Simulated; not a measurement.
# InP: energy and stress against strain

This session takes InP and sets out to see how energy and stress answer to the strain pattern (0, 0, 0, 0, 0, 1).

Computed with an electronic-structure code (DFT PBE, scalar-relativistic, plane waves, PAW, unless a step's input says otherwise).

**1. Starting point**

The structure is hexagonal, space group P6_3mc (No. 186). Conventional cell: a = 4.168 Å, b = 4.168 Å, c = 6.840 Å, α = 90.00°, β = 90.00°, γ = 120.00°. In (site symmetry 3m) has 4 P at 2.55 to 2.56 Å as nearest neighbours. Around P (site symmetry 3m) lie 4 In at 2.55 to 2.56 Å.

As a file:

```
CELL_PARAMETERS angstrom
4.16811 0.00000 0.00000
-2.08406 3.60969 0.00000
0.00000 0.00000 6.83999
ATOMIC_POSITIONS crystal
In 0.66667 0.33333 0.50020
In 0.33333 0.66667 0.00020
P 0.66667 0.33333 0.87480
P 0.33333 0.66667 0.37480
```

It goes back to an entry of the Materials Project, which need not be the stable form.

No relaxation comes first: the listed cell is the starting point.

**2. Zero of energy**

The reference gives a free energy of -12707.9789 eV, pressure 1.74 GPa, largest force 0.000 eV/Å and gap on the mesh 0.66 eV. It was computed beforehand with the settings of the runs below.

**3. Next: energy and stress against strain**

The cell is strained by ε times the Voigt pattern (0, 0, 0, 0, 0, 1) (xx, yy, zz, yz, xz, xy; engineering shear), with fractional coordinates fixed (clamped ions). The stress on the pattern is the sum of the stress components weighted by it, tension positive.

**4. At ε = -0.1000**

input.yaml

```yaml
crystal:
  lattice:
    - [4.1681106533, -0.2084055327, 0.0]
    - [-2.2645398122, 3.7138924779, 0.0]
    - [0.0, 0.0, 6.83999007]
  atoms:
    - { symbol: In, position: [0.6666666667, 0.3333333333, 0.50019625] }
    - { symbol: In, position: [0.3333333333, 0.6666666667, 0.00019625] }
    - { symbol: P, position: [0.6666666667, 0.3333333333, 0.87480475] }
    - { symbol: P, position: [0.3333333333, 0.6666666667, 0.37480475] }
basis:
  ecutwfc: 420
kpoints:
  mp_grid: { grid: [9, 9, 4] }
hamiltonian:
  xc: pbe
scf:
  occupations: { method: gaussian, width: 0.05 }
output:
  forces: true
  stress: true
  eigenvalues: true
```

Standard output (excerpt; [...] marks lines left out):

```text
Warning: RAYON_NUM_THREADS=1 ignored (pool sized by the plan → 1); use --threads N
[...]
Pseudopotentials: kind: paw
Pseudopotential: In, paw, valence charge 13, recommended cutoff 420 eV (normal), In.paw
Pseudopotential: P, paw, valence charge 5, recommended cutoff 420 eV (normal), P.paw
Functional definition: PBE
[...]
Crystal: 4 atoms, lattice volume = 102.654 Å³
Basis set: ecut = 420 eV, 2001 PW (Γ), exchange–correlation on 60×60×96 points (8 copies of the dense FFT grid, shifted against one another)
Bands: 22, of which v1, the nominal top of the filled ones, is band 18 counted from 1 (17 counted from 0)
Symmetry: 2 space group operations
Space group: P21 (ITA 4), of the structure as read, at distance tolerance 4.7e-5 Å
k-points: 123 of 324 (time reversal used)
[...]
SCF iter   1: F=—  HF=-12707.809345 eV  |F-HF|=—  |Δ(HF+E_count)|=         —  Δρ=1.72e-3  dr2=6.14e-3  ethr=1.77e-3  ⟨swp⟩=7.3  Hψ=14837  notcnv=0
[...]
SCF iter   6: F=-12707.803423 eV  HF=-12707.803423 eV  |F-HF|=7.05e-8  |Δ(HF+E_count)|=   9.58e-7  Δρ=4.96e-6  dr2=3.17e-8  ethr=2.78e-10  ⟨swp⟩=7.9  Hψ=13631  notcnv=0
[...]
SCF converged after 6 iterations
Free energy (F): -12707.803423 eV
[...]
E sigma→0 (E₀):  -12707.803423 eV
Fermi energy:    7.162579 eV
[...]
--- Forces (eV/Å), atoms counted from 1 ---
  atom   1  In    -0.66872963    -0.11273305     0.09398425
  atom   2  In     0.66872963     0.11273305     0.09398425
  atom   3  P     -0.79720335    -0.11105257    -0.09397265
  atom   4  P      0.79720335     0.11105257    -0.09397265
[...]
--- Stress (GPa, compression-positive) ---
        2.845487       5.362888       0.000000
        5.362889       2.450139       0.000000
        0.000000       0.000000       1.892905
  P = ⅓ Tr σ = 2.3962 GPa (23.962 kbar)
--- Band table (eV; the first three rows and the last of 123) ---
  k-point 0: bands = ["-7.5452", "-7.4349", "-7.4118", "-7.3933", "-7.3894", "-7.3748", "-7.2889", "-7.2827", "-7.2592", "-7.2496", "-4.6464", "-2.9857", "1.1033", "5.6173", "5.9614", "6.5955", "6.6991", "6.9530", "7.3722", "7.9342", "10.4749", "10.9449"]
[...]
```

Run time: 33 s. Hardware: 1 thread of an Arm CPU, shared host; peak memory 0.48 GiB.

**5. At ε = 0.0750**

input.yaml: that of step 4 with these lines changed.

```diff
@@ -2,4 +2,4 @@
   lattice:
-    - [4.1681106533, -0.2084055327, 0.0]
-    - [-2.2645398122, 3.7138924779, 0.0]
+    - [4.1681106533, 0.1563041495, 0.0]
+    - [-1.9486919624, 3.5315376368, 0.0]
     - [0.0, 0.0, 6.83999007]
```

Standard output (excerpt; [...] marks lines left out):

```text
[...]
SCF converged after 6 iterations
Free energy (F): -12707.880440 eV
[...]
E sigma→0 (E₀):  -12707.880440 eV
Fermi energy:    7.145776 eV
[...]
--- Forces (eV/Å), atoms counted from 1 ---
  atom   1  In     0.49475814    -0.06362517     0.05278096
  atom   2  In    -0.49475814     0.06362517     0.05278096
  atom   3  P      0.59095999    -0.06267917    -0.05277198
  atom   4  P     -0.59095999     0.06267917    -0.05277198
[...]
--- Stress (GPa, compression-positive) ---
        2.359041      -4.016469       0.000000
       -4.016469       2.137706       0.000000
        0.000000       0.000000       1.833948
  P = ⅓ Tr σ = 2.1102 GPa (21.102 kbar)
--- Band table (eV; the first three rows and the last of 123) ---
  k-point 0: bands = ["-7.5413", "-7.4312", "-7.4167", "-7.4022", "-7.3939", "-7.3830", "-7.2937", "-7.2896", "-7.2634", "-7.2567", "-4.6511", "-2.9906", "1.1020", "5.6504", "5.9024", "6.6384", "6.6820", "6.8990", "7.3926", "7.9458", "10.5048", "10.9718"]
[...]
```

Wall time 33 s (1 thread of an Arm CPU, shared host); peak memory 0.47 GiB.

**6. At ε = -0.0500**

input.yaml: that of step 5 with these lines changed.

```diff
@@ -2,4 +2,4 @@
   lattice:
-    - [4.1681106533, 0.1563041495, 0.0]
-    - [-1.9486919624, 3.5315376368, 0.0]
+    - [4.1681106533, -0.1042027664, 0.0]
+    - [-2.1742975694, 3.6617910947, 0.0]
     - [0.0, 0.0, 6.83999007]
```

Standard output (excerpt; [...] marks lines left out):

```text
Warning: RAYON_NUM_THREADS=1 ignored (pool sized by the plan → 1); use --threads N
[...]
Pseudopotentials: kind: paw
Pseudopotential: In, paw, valence charge 13, recommended cutoff 420 eV (normal), In.paw
Pseudopotential: P, paw, valence charge 5, recommended cutoff 420 eV (normal), P.paw
Functional definition: PBE
[...]
Crystal: 4 atoms, lattice volume = 102.847 Å³
Basis set: ecut = 420 eV, 1995 PW (Γ), exchange–correlation on 60×60×96 points (8 copies of the dense FFT grid, shifted against one another)
Bands: 22, of which v1, the nominal top of the filled ones, is band 18 counted from 1 (17 counted from 0)
Symmetry: 2 space group operations
Space group: P21 (ITA 4), of the structure as read, at distance tolerance 4.7e-5 Å
k-points: 123 of 324 (time reversal used)
[...]
SCF iter   1: F=—  HF=-12707.941772 eV  |F-HF|=—  |Δ(HF+E_count)|=         —  Δρ=1.84e-3  dr2=7.24e-3  ethr=1.77e-3  ⟨swp⟩=7.2  Hψ=14693  notcnv=0
[...]
SCF iter   6: F=-12707.935218 eV  HF=-12707.935218 eV  |F-HF|=8.52e-8  |Δ(HF+E_count)|=   1.07e-6  Δρ=4.45e-6  dr2=2.88e-8  ethr=2.78e-10  ⟨swp⟩=8.2  Hψ=13844  notcnv=0
[...]
SCF converged after 6 iterations
Free energy (F): -12707.935218 eV
[...]
E sigma→0 (E₀):  -12707.935218 eV
Fermi energy:    7.128747 eV
[...]
--- Forces (eV/Å), atoms counted from 1 ---
  atom   1  In    -0.32660787    -0.02834648     0.02352454
  atom   2  In     0.32660787     0.02834648     0.02352454
  atom   3  P     -0.39066599    -0.02792523    -0.02351838
  atom   4  P      0.39066599     0.02792523    -0.02351838
[...]
--- Stress (GPa, compression-positive) ---
        2.013086       2.674807       0.000000
        2.674807       1.915037       0.000000
        0.000000       0.000000       1.792441
  P = ⅓ Tr σ = 1.9069 GPa (19.069 kbar)
--- Band table (eV; the first three rows and the last of 123) ---
[... band rows left out ...]
[...]
```

Wall time 34 s (1 thread of an Arm CPU, shared host); peak memory 0.48 GiB.

**7. Point ε = 0.0250**

input.yaml: that of step 6 with these lines changed.

```diff
@@ -2,4 +2,4 @@
   lattice:
-    - [4.1681106533, -0.1042027664, 0.0]
-    - [-2.1742975694, 3.6617910947, 0.0]
+    - [4.1681106533, 0.0521013831, 0.0]
+    - [-2.0389342052, 3.58363902, 0.0]
     - [0.0, 0.0, 6.83999007]
```

Standard output (excerpt; [...] marks lines left out):

```text
Warning: RAYON_NUM_THREADS=1 ignored (pool sized by the plan → 1); use --threads N
[...]
Pseudopotentials: kind: paw
Pseudopotential: In, paw, valence charge 13, recommended cutoff 420 eV (normal), In.paw
Pseudopotential: P, paw, valence charge 5, recommended cutoff 420 eV (normal), P.paw
Functional definition: PBE
[...]
Crystal: 4 atoms, lattice volume = 102.896 Å³
Basis set: ecut = 420 eV, 1991 PW (Γ), exchange–correlation on 60×60×96 points (8 copies of the dense FFT grid, shifted against one another)
Bands: 22, of which v1, the nominal top of the filled ones, is band 18 counted from 1 (17 counted from 0)
Symmetry: 2 space group operations
Space group: P21 (ITA 4), of the structure as read, at distance tolerance 4.7e-5 Å
k-points: 123 of 324 (time reversal used)
[...]
SCF iter   1: F=—  HF=-12707.974501 eV  |F-HF|=—  |Δ(HF+E_count)|=         —  Δρ=1.86e-3  dr2=7.49e-3  ethr=1.77e-3  ⟨swp⟩=7.3  Hψ=14730  notcnv=0
[...]
SCF iter   6: F=-12707.967985 eV  HF=-12707.967985 eV  |F-HF|=8.70e-8  |Δ(HF+E_count)|=   1.09e-6  Δρ=4.27e-6  dr2=2.71e-8  ethr=2.78e-10  ⟨swp⟩=8.3  Hψ=13992  notcnv=0
[...]
SCF converged after 6 iterations
Free energy (F): -12707.967985 eV
[...]
E sigma→0 (E₀):  -12707.967985 eV
Fermi energy:    7.110743 eV
[...]
--- Forces (eV/Å), atoms counted from 1 ---
  atom   1  In     0.16233544    -0.00709586     0.00603976
  atom   2  In    -0.16233544     0.00709586     0.00603976
  atom   3  P      0.19434131    -0.00699133    -0.00603605
  atom   4  P     -0.19434131     0.00699133    -0.00603605
[...]
--- Stress (GPa, compression-positive) ---
        1.806089      -1.336547       0.000000
       -1.336547       1.781665       0.000000
        0.000000       0.000000       1.767817
  P = ⅓ Tr σ = 1.7852 GPa (17.852 kbar)
--- Band table (eV; the first three rows and the last of 123) ---
[... band rows left out ...]
[...]
```

Run time: 34 s. Hardware: 1 thread of an Arm CPU, shared host; peak memory 0.48 GiB.

**8. Results of the scan**

Collected from the runs (energy zero: the undisturbed cell):

```
      ε  ΔE (meV/atom)  stress on the pattern (GPa)  pressure (GPa)  gap on the mesh (eV)
-0.1000           43.9                        -5.36             2.4                  0.42
-0.0500           10.9                        -2.67             1.9                  0.56
 0.0000            0.0                         0.00             1.7                  0.66
 0.0250            2.7                         1.34             1.8                  0.61
 0.0750           24.6                         4.02             2.1                  0.49
```

**9. Outcome**

```
                                                              quantity   value
slope of the stress at ε = 0, from the points at -0.0500, 0 and 0.0250  53 GPa
```

From the stress slope, C66 is about 53 GPa with the ions clamped; letting the atoms relax could not make it stiffer. The step is wide, so higher orders mix in. The reference stands under 1.7 GPa, so this is no zero-stress constant. No sampled point lies below the undisturbed cell. The gap on the mesh stays between 0.42 and 0.66 eV.
